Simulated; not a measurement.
**Cu: symmetry broken, then relaxed**

The task, for Cu: disturb the structure and relax it again.

Program: an electronic-structure code. Level of theory: DFT PBEsol, scalar-relativistic, plane waves, PAW. These are calculated values, not measurements.

2 further runs of the same task are left out: 2 set aside as unsound or not needed.

## 1. Starting point

It takes space group I4/mmm (No. 139, tetragonal). Conventional cell: a = 2.890 Å, b = 2.890 Å, c = 2.720 Å, α = 90.00°, β = 90.00°, γ = 90.00°. Cu (site symmetry 4/mmm) is surrounded by 10 Cu at 2.45 to 2.72 Å.

As a file:

```
Cu
1.0
     1.44509   -1.44509   -1.36001
     1.44509    1.44509   -1.36001
     2.89018    0.00000    2.72001
Cu
2
Direct
  0.00000 0.00000 0.00000
  0.50000 0.50000 0.50000
```

It goes back to an entry of the Materials Project, which need not be the stable form.

It is built from the cell relaxed beforehand with the same method (11.36 Å³/atom).

## 2. The reference: the undisturbed cell on the scan's mesh

File input.yaml:

```yaml
crystal:
  lattice:
    - [1.4450917292, -1.4450917292, -1.3600072005]
    - [1.4450917292, 1.4450917292, -1.3600072005]
    - [2.8901834585, 0.0, 2.720014401]
  atoms:
    - { symbol: Cu, position: [0.0, 0.0, 0.0] }
    - { symbol: Cu, position: [0.5, 0.5, 0.5] }
basis:
  ecutwfc: 420
kpoints:
  mp_grid: { grid: [14, 14, 8] }
hamiltonian:
  xc: pbesol
scf:
  occupations: { method: gaussian, width: 0.15 }
output:
  forces: true
  stress: true
  eigenvalues: true
```

Launch:

```bash
$ dft run input.yaml --threads 1 --pin off --max-ram 2560MiB --backend cpu --events-out ev --progress --plain --runs-dir out
```

What it wrote, cut to the lines that bear on the results:

```text
Warning: RAYON_NUM_THREADS=1 ignored (pool sized by the plan → 1); use --threads N
[...]
Pseudopotentials: kind: paw
Pseudopotential: Cu, paw, valence charge 19, recommended cutoff 420 eV (normal), Cu.paw
Functional definition: PBEsol
[...]
Crystal: 2 atoms, lattice volume = 22.721 Å³
Basis set: ecut = 420 eV, 449 PW (Γ), exchange–correlation on 36×36×54 points (8 copies of the dense FFT grid, shifted against one another)
Bands: 23, of which v1, the nominal top of the filled ones, is band 19 counted from 1 (18 counted from 0)
Symmetry: 8 space group operations
Space group: I4/mmm (ITA 139), of the structure as read, at distance tolerance 2.8e-5 Å
k-points: 429 of 1568
[...]
SCF iter   1: F=—  HF=-13177.479292 eV  |F-HF|=—  |Δ(HF+E_count)|=         —  Δρ=2.20e-2  dr2=5.72e-2  ethr=1.77e-3  ⟨swp⟩=5.0  Hψ=36062  notcnv=0
[...]
SCF iter   6: F=-13177.466355 eV  HF=-13177.466355 eV  |F-HF|=1.82e-12  |Δ(HF+E_count)|=   7.32e-9  Δρ=1.65e-7  dr2=1.03e-12  ethr=1.85e-11  ⟨swp⟩=2.8  Hψ=33926  notcnv=0
[...]
SCF converged after 6 iterations
Free energy (F): -13177.466355 eV
[...]
E sigma→0 (E₀):  -13177.461528 eV
Entropy (-TS):   -0.009654 eV (-4.827 meV/atom)
Fermi energy:    17.453888 eV
[...]
--- Forces (eV/Å), atoms counted from 1 ---
  atom   1  Cu     0.00000000     0.00000000     0.00000000
  atom   2  Cu    -0.00000000     0.00000000     0.00000000
[...]
--- Stress (GPa, compression-positive) ---
        0.007630      -0.000000       0.094805
       -0.000000      -0.001255       0.000000
        0.094805       0.000000       0.059079
  P = ⅓ Tr σ = 0.0218 GPa (0.218 kbar)
--- Band table (eV; the first three rows and the last of 429) ---
  k-point 0: bands = ["-94.9213", "-94.9023", "-52.4998", "-52.4176", "-52.3767", "-52.3761", "-52.3690", "-52.3680", "7.6919", "12.1728", "13.3590", "14.0620", "14.3231", "14.3232", "15.1626", "15.2841", "15.4416", "15.5553", "16.1092", "16.8361", "22.2184", "34.6788", "34.7599"]
[...]
```

It took 4.9 s on 1 thread of Intel Xeon 6975P-C (Granite Rapids), shared host; peak memory 0.49 GiB.

The cell is repeated 2 times, 2 atoms in all. The reference gives a free energy of -13177.4664 eV, pressure 0.02 GPa, largest force 0.000 eV/Å and gap on the mesh none (metal).

## 3. The disturbance

Atom 2 moved 1.20 Å. Displacements in the unstrained cell, with the mean shift removed:

```csv
atom,ux (Å),uy (Å),uz (Å)
Cu1,-0.520,0.120,0.275
Cu2,0.520,-0.120,-0.275
```

## 4. The disturbed cell, one point

input.yaml: that of step 2 with these lines changed.

```diff
@@ -6,4 +6,4 @@
   atoms:
-    - { symbol: Cu, position: [0.0, 0.0, 0.0] }
-    - { symbol: Cu, position: [0.5, 0.5, 0.5] }
+    - { symbol: Cu, position: [-0.1818921666, -0.0989143209, -0.0394620247] }
+    - { symbol: Cu, position: [0.6818921666, 0.5989143209, 0.5394620247] }
 basis:
```

Launch:

```bash
$ dft run input.yaml --threads 1 --pin off --max-ram 2560MiB --backend cpu --events-out ev --progress --plain --runs-dir out
```

What it wrote, cut to the lines that bear on the results:

```text
Warning: RAYON_NUM_THREADS=1 ignored (pool sized by the plan → 1); use --threads N
[...]
[... 3 set-up lines as earlier in the session ...]
[...]
Crystal: 2 atoms, lattice volume = 22.721 Å³
Basis set: ecut = 420 eV, 449 PW (Γ), exchange–correlation on 36×36×54 points (8 copies of the dense FFT grid, shifted against one another)
Bands: 23, of which v1, the nominal top of the filled ones, is band 19 counted from 1 (18 counted from 0)
Symmetry: 2 space group operations
Space group: P-1 (ITA 2), of the structure as read, at distance tolerance 2.8e-5 Å
k-points: 788 of 1568
[...]
SCF iter   1: F=—  HF=-13176.095736 eV  |F-HF|=—  |Δ(HF+E_count)|=         —  Δρ=1.91e-2  dr2=4.25e-2  ethr=1.77e-3  ⟨swp⟩=5.2  Hψ=66854  notcnv=0
[...]
SCF iter   6: F=-13176.085812 eV  HF=-13176.085812 eV  |F-HF|=1.60e-8  |Δ(HF+E_count)|=   1.12e-6  Δρ=6.94e-6  dr2=5.59e-9  ethr=2.63e-10  ⟨swp⟩=6.1  Hψ=88398  notcnv=0
[...]
SCF converged after 6 iterations
Free energy (F): -13176.085812 eV
[...]
E sigma→0 (E₀):  -13176.083166 eV
Entropy (-TS):   -0.005291 eV (-2.645 meV/atom)
Fermi energy:    17.507781 eV
[...]
--- Forces (eV/Å), atoms counted from 1 ---
  atom   1  Cu     5.94384638     0.35211118     2.21590338
  atom   2  Cu    -5.94384638    -0.35211118    -2.21590338
[...]
--- Stress (GPa, compression-positive) ---
       70.292885       8.187231      20.281126
        8.187232      -3.359107      -5.326814
       20.281125      -5.326816      22.252882
  P = ⅓ Tr σ = 29.7289 GPa (297.289 kbar)
--- Band table (eV; the first three rows and the last of 788) ---
  k-point 0: bands = ["-95.0907", "-94.9957", "-52.9415", "-52.5411", "-52.4985", "-52.4588", "-52.4194", "-52.4178", "7.6729", "11.9498", "13.1298", "13.4284", "13.5958", "14.5317", "14.8294", "15.0331", "15.3681", "15.5527", "15.9422", "17.3016", "21.9411", "35.4389", "36.1333"]
[...]
```

Wall time 9.6 s (1 thread of Intel Xeon 6975P-C (Granite Rapids), shared host); peak memory 0.62 GiB.

## 5. Relaxation of the disturbed structure

input.yaml: that of step 4 with these lines changed.

```diff
@@ -20 +20,5 @@
   eigenvalues: true
+relax:
+  adjacent_minimum: "off"
+  f_tol: 0.01
+  max_steps: 80
```

Launch:

```bash
$ dft run input.yaml --threads 1 --pin off --max-ram 2560MiB --backend cpu --events-out ev --progress --plain --runs-dir out
```

What it wrote, cut to the lines that bear on the results:

```text
Warning: output.stress: scf.convergence.dr2_threshold = 1e-7 eV (the SCF's general default) is looser than the 2e-10 eV advised for a printed stress (1e-10 eV for each atom of the cell: 2). What an SCF threshold leaves in a stress goes as its square root, and in the free energy as the [...]
Warning: RAYON_NUM_THREADS=1 ignored (pool sized by the plan → 1); use --threads N
[...]
[... 3 set-up lines as earlier in the session ...]
[...]
Crystal: 2 atoms, lattice volume = 22.721 Å³
Basis set: ecut = 420 eV, 449 PW (Γ), exchange–correlation on 36×36×54 points (8 copies of the dense FFT grid, shifted against one another)
Bands: 23, of which v1, the nominal top of the filled ones, is band 19 counted from 1 (18 counted from 0)
[... 2 set-up lines as earlier in the session ...]
k-points: 788 of 1568
[...]
relax step   8: F+E_penalty+E_count = -13177.46635501 eV  Δ(F+E_penalty+E_count) = -9.023e-5 eV  max|allowed force component| = 9.518e-5 eV/Å  Δτ_max = 0.0139 Å  (6 SCF iters, accepted)
SCF converged after 6 iterations
Free energy (F): -13177.466355 eV
[...]
E sigma→0 (E₀):  -13177.461528 eV
Entropy (-TS):   -0.009654 eV (-4.827 meV/atom)
Fermi energy:    17.453878 eV
[...]
--- Forces (eV/Å), atoms counted from 1 ---
  atom   1  Cu     0.00009518     0.00003949    -0.00006520
  atom   2  Cu    -0.00009518    -0.00003949     0.00006520
[...]
--- Stress (GPa, compression-positive) ---
        0.007664       0.000000       0.094796
        0.000000      -0.001211       0.000000
        0.094796       0.000000       0.059119
  P = ⅓ Tr σ = 0.0219 GPa (0.219 kbar)
--- Band table (eV; the first three rows and the last of 788) ---
[... band rows left out ...]
[...]
--- Relaxed structure (8 steps of the walk, 8 accepted, 0 SCFs on fresh bases) ---
  F+E_penalty+E_count = -13177.46635501 eV   max|allowed force component| = 9.518e-5 eV/Å
  atoms:
    - { symbol: Cu, position: [-5.096302571704164e-5, -5.462488921913727e-5, -5.952709639080869e-7] }
    - { symbol: Cu, position: [0.5000509630257168, 0.500054624889219, 0.5000005952709639] }
```

Wall time 89 s (1 thread of Intel Xeon 6975P-C (Granite Rapids), shared host); peak memory 0.65 GiB.

Relaxation path:

| step | energy from step 1 (eV/cell) | largest force component (eV/Å) |
| --- | --- | --- |
| 1 | 0.0000 | 5.9438 |
| 2 | -0.8303 | 2.3414 |
| 3 | -1.2313 | 0.9573 |
| 4 | -1.3711 | 0.0643 |
| 5 | -1.3803 | 0.0085 |
| 6 | -1.3803 | 0.0085 |
| 7 | -1.3805 | 0.0070 |
| 8 | -1.3805 | 0.0001 |

Step 1 is the start.

## 6. Summary of results

```
                                 quantity                                        value
                  cost of the disturbance                               690.3 meV/atom
end of the relaxation, from the reference                                +0.0 meV/atom
                        final space group  I4/mmm (tolerance 0.05 Å; reference I4/mmm)
```

What this shows: The relaxation returns to the undisturbed structure, within 1.5 meV/atom: a sign of a true local minimum against this disturbance.
